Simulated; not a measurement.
# CH₅O₂Si radical: single points with varied inputs, part 2 of 2

Gaussian basis; the settings change from run to run. The steps go on from the part before.

## Step 8: wB97X-V/def2-TZVPD

File in.yaml:

```yaml
crystal:
  periodic: [false, false, false]
  atoms:
    - {symbol: C, position_ang: [0.244356, 1.230468, -0.090278]}
    - {symbol: Si, position_ang: [-0.272069, -0.516141, 0.245179]}
    - {symbol: O, position_ang: [0.027694, -0.967482, 1.805052]}
    - {symbol: O, position_ang: [0.447190, -1.433417, -0.906313]}
    - {symbol: H, position_ang: [-0.251138, 1.915089, 0.599469]}
    - {symbol: H, position_ang: [-0.014581, 1.504557, -1.115110]}
    - {symbol: H, position_ang: [1.325009, 1.334108, 0.027468]}
    - {symbol: H, position_ang: [-1.754218, -0.729272, 0.277110]}
    - {symbol: H, position_ang: [0.336356, -2.384209, -0.859574]}
basis:
  gaussian: {orbitals: def2-TZVPD}
magnetization: {spin_polarized: true, initial_magnetization: 1}
hamiltonian: {xc: {name: wB97X-V}}
output: {forces: true}
```

On the command line:

```bash
> dft run in.yaml --threads 4 --pin off --events-out ev --progress --plain --max-ram 10444MiB
```

The program printed:

```text
Functional definition: wB97X-V
  name "wB97X-V"
  cite "Mardirossian & Head-Gordon, Phys. Chem. Chem. Phys. 16, 9904 (2014) doi:10.1039/C3CP54374A"
  cite "Becke, J. Chem. Phys. 107, 8554 (1997) doi:10.1063/1.475007"
  cite "Vydrov & Van Voorhis, J. Chem. Phys. 133, 244103 (2010) doi:10.1063/1.3521275"
  parameter omega = 0.3/bohr
  parameter cx = 0.167
  parameter cx1 = 0.603
  parameter cx2 = 1.194
  parameter css0 = 0.556
  parameter css1 = -0.257
  parameter cos0 = 1.219
  parameter cos1 = -1.850
  parameter b = 6.0
  parameter c = 0.01
  exchange = spin_sum(e_x_unif_sr(omega)*poly(b97_u_x, 1 - cx, cx1, cx2)) + cx*exact_x_sr(omega) + exact_x_lr(omega)
  correlation = spin_sum(e_c_pw_same_spin*poly(b97_u_same, css0, css1))
      + integral(e_c_pw_opposite_spin*poly(b97_u_opposite, cos0, cos1)) + vv10(b, c)
1081 factors; their error is unknown
401 factors; integrals over basis functions are off by at most 1.6e-5 eV
mean field evaluation 1: about -13080.4567 eV, gradient 4.9e1 eV
mean field evaluation 2: about -13075.9157 eV, gradient 6.3e1 eV
mean field evaluation 4: about -13090.0765 eV, gradient 5.4e0 eV
mean field evaluation 8: about -13090.3983 eV, gradient 2.0e-1 eV
mean field evaluation 16: about -13090.4063 eV, gradient 1.2e-2 eV
mean field evaluation 32: about -13090.4064 eV, gradient 1.6e-5 eV
mean field -13090.40640129 eV, -481.0635622512 hartree, gradient 1.7e-6 eV, S^2 0.754469; 2 other end points of the search recorded, 0 dependent functions left out
the calculation of the forces begins
reference -13090.40639862 eV, -481.0635621530 hartree; 21, 20 occupied and 184, 185 virtual orbitals, 1081 factors
Total energy: -13090.40639862 eV, -481.0635621530 hartree
Atom 0 at     0.244356     1.230468    -0.090278 Å, force     0.009490    -0.049651     0.023305 eV/Å
Atom 1 at    -0.272069    -0.516141     0.245179 Å, force    -0.287053     0.195734    -0.185404 eV/Å
Atom 2 at     0.027694    -0.967482     1.805052 Å, force     0.091224    -0.090973     0.259115 eV/Å
Atom 3 at     0.447190    -1.433417    -0.906313 Å, force     0.081128    -0.020565    -0.050483 eV/Å
Atom 4 at    -0.251138     1.915089     0.599469 Å, force    -0.019278     0.046848     0.027360 eV/Å
Atom 5 at    -0.014581     1.504557    -1.115110 Å, force    -0.007948     0.021304    -0.041748 eV/Å
Atom 6 at     1.325009     1.334108     0.027468 Å, force     0.052925     0.021485     0.001795 eV/Å
Atom 7 at    -1.754218    -0.729272     0.277110 Å, force     0.075454    -0.007078    -0.005092 eV/Å
Atom 8 at     0.336356    -2.384209    -0.859574 Å, force     0.004057    -0.117103    -0.028847 eV/Å
Dipole moment:    -0.076471     0.037829    -0.256081 e Å
```

Run time: 26 s. Hardware: 4 threads of AMD EPYC 7B13, shared host; peak memory 1 GiB.

Largest force 0.394 eV/Å, dipole 1.30 D, ⟨S²⟩ 0.754.

## Step 9: wB97X/def2-SVPD

in.yaml: that of step 8 with these lines changed.

```diff
@@ -13,5 +13,4 @@
 basis:
-  gaussian: {orbitals: def2-TZVPD}
+  gaussian: {orbitals: def2-SVPD}
 magnetization: {spin_polarized: true, initial_magnetization: 1}
-hamiltonian: {xc: {name: wB97X-V}}
-output: {forces: true}
+hamiltonian: {xc: {name: wB97X}}
```

The command is unchanged.

The program printed:

```text
Functional definition: wB97X
  name "wB97X"
  cite "Chai & Head-Gordon, J. Chem. Phys. 128, 084106 (2008) doi:10.1063/1.2834918"
  cite "Becke, J. Chem. Phys. 107, 8554 (1997) doi:10.1063/1.475007"
  parameter omega = 0.3/bohr
  parameter cx = 0.157706
  parameter cx1 = 0.726479
  parameter cx2 = 1.04760
  parameter cx3 = -5.70635
  parameter cx4 = 13.2794
  parameter css1 = -4.33879
  parameter css2 = 18.2308
  parameter css3 = -31.7430
  parameter css4 = 17.2901
  parameter cos1 = 2.37031
  parameter cos2 = -11.3995
  parameter cos3 = 6.58405
  parameter cos4 = -3.78132
  # The coefficients of nought are those of the uniform gas.
  exchange = spin_sum(e_x_unif_sr(omega)*poly(b97_u_x, 1 - cx, cx1, cx2, cx3, cx4)) + cx*exact_x_sr(omega)
      + exact_x_lr(omega)
  correlation = spin_sum(e_c_pw_same_spin*poly(b97_u_same, 1, css1, css2, css3, css4))
      + integral(e_c_pw_opposite_spin*poly(b97_u_opposite, 1, cos1, cos2, cos3, cos4))
1096 factors; their error is unknown
473 factors; integrals over basis functions are off by at most 1.2e-5 eV
mean field evaluation 1: about -13072.4644 eV, gradient 4.9e1 eV
mean field evaluation 2: about -13065.2258 eV, gradient 6.7e1 eV
mean field evaluation 4: about -13082.6113 eV, gradient 6.1e0 eV
mean field evaluation 8: about -13082.9962 eV, gradient 2.6e-1 eV
mean field evaluation 16: about -13083.0262 eV, gradient 1.9e-2 eV
mean field evaluation 32: about -13083.0264 eV, gradient 4.3e-5 eV
mean field -13083.02644073 eV, -480.7923537029 hartree, gradient 1.4e-5 eV, S^2 0.755161; 2 other end points of the search recorded, 0 dependent functions left out
reference -13083.02640278 eV, -480.7923523085 hartree; 21, 20 occupied and 109, 110 virtual orbitals, 1096 factors
Total energy: -13083.02640278 eV, -480.7923523085 hartree
```

Run time: 12 s. Hardware: 4 threads of AMD EPYC 7B13, shared host; peak memory 0.68 GiB.

⟨S²⟩ 0.755.

## Step 10: BLYP/ANO-RCC-VTZP

This run has atoms shaken by 0.15 Å.

File in.yaml:

```yaml
crystal:
  periodic: [false, false, false]
  atoms:
    - {symbol: C, position_ang: [0.309614, 1.239452, -0.000156]}
    - {symbol: Si, position_ang: [-0.277873, -0.473544, 0.161747]}
    - {symbol: O, position_ang: [0.142499, -0.951660, 1.884938]}
    - {symbol: O, position_ang: [0.486553, -1.521578, -1.058594]}
    - {symbol: H, position_ang: [-0.249810, 2.212382, 0.435695]}
    - {symbol: H, position_ang: [0.184336, 1.558293, -1.104730]}
    - {symbol: H, position_ang: [1.320024, 1.413835, 0.148498]}
    - {symbol: H, position_ang: [-1.715214, -0.696033, 0.149568]}
    - {symbol: H, position_ang: [0.264070, -2.394472, -0.584765]}
basis:
  gaussian: {orbitals: ANO-RCC-VTZP}
magnetization: {spin_polarized: true, initial_magnetization: 1}
hamiltonian: {xc: {name: BLYP}}
```

The command is unchanged.

The program printed:

```text
Functional definition: BLYP
  name "BLYP"
  cite "Becke, Phys. Rev. A 38, 3098 (1988) doi:10.1103/PhysRevA.38.3098"
  cite "Lee, Yang & Parr, Phys. Rev. B 37, 785 (1988) doi:10.1103/PhysRevB.37.785"
  parameter beta = 0.0042
  parameter a = 0.04918
  parameter b = 0.132
  parameter c = 0.2533
  parameter d = 0.349
  exchange = b88_x(beta = beta)
  correlation = lyp_c(a = a, b = b, c = c, d = d)
1275 factors; their error is unknown
mean field evaluation 1: about -13095.3146 eV, gradient 6.5e1 eV
mean field evaluation 2: about -13029.9114 eV, gradient 1.3e2 eV
mean field evaluation 4: about -13110.4541 eV, gradient 1.4e1 eV
mean field evaluation 8: about -13111.2736 eV, gradient 2.7e-1 eV
mean field evaluation 16: about -13111.2368 eV, gradient 1.3e-2 eV
mean field evaluation 32: about -13111.2368 eV, gradient 5.1e-6 eV
mean field -13111.23676229 eV, -481.8290638987 hartree, gradient 5.1e-6 eV, S^2 0.753248; 4 other end points of the search recorded, 0 dependent functions left out
reference -13111.23716882 eV, -481.8290788385 hartree; 21, 20 occupied and 173, 174 virtual orbitals, 1275 factors
Total energy: -13111.23716882 eV, -481.8290788385 hartree
Relativity: scalar
```

It took 10 s on 4 threads of AMD EPYC 7B13, shared host; peak memory 0.65 GiB.

⟨S²⟩ 0.753.

## Step 11: The runs in one table

```csv
level,charge,multiplicity,geometry,functions,energy (eV),time
RPBE/def2-mTZVPP,0,2,relaxed,119,-13092.422,1.4 s
revPBE0/6-31G,0,2,shaken,50,-13082.855,1.5 s
BHLYP/def2-SVPD,0,2,relaxed,130,-13082.179,8 s
r2SCANh/def2-TZVP,0,2,relaxed,160,-13089.751,8.5 s
revPBE/def2-mTZVP,0,2,shaken,104,-13089.403,3.8 s
MP2/def2-TZVPD,0,2,shaken,205,-13066.632,6 s
wB97X-V/def2-TZVPD,0,2,relaxed,205,-13090.406,26 s
wB97X/def2-SVPD,0,2,relaxed,130,-13083.026,12 s
BLYP/ANO-RCC-VTZP,0,2,shaken,194,-13111.237,10 s
```

## Step 12: Results

The summary covers parts 1 to 2.

| quantity | value |
| --- | --- |
| runs | 9 |
| quickest | RPBE/def2-mTZVPP, 1.4 s |
| slowest | wB97X-V/def2-TZVPD, 26 s |
| spread of total energies, same state and geometry | 10.2 eV |
| dipole, same state and geometry | 1.26 to 1.77 D |

**Reading.** wB97X-V/def2-TZVPD took 19 times as long as RPBE/def2-mTZVPP. The jobs differ in tasks and options as well as level. The totals spread over 10 eV; they can't be compared across methods or bases. At the PBE0-D4/def2-TZVP geometry and in the same state, runs without warnings or point charges leave forces up to 1.16 eV/Å (BHLYP/def2-SVPD), against 11.1 eV/Å where the atoms were moved. At that geometry and state the dipole changes by 40 % between the lowest and highest value.
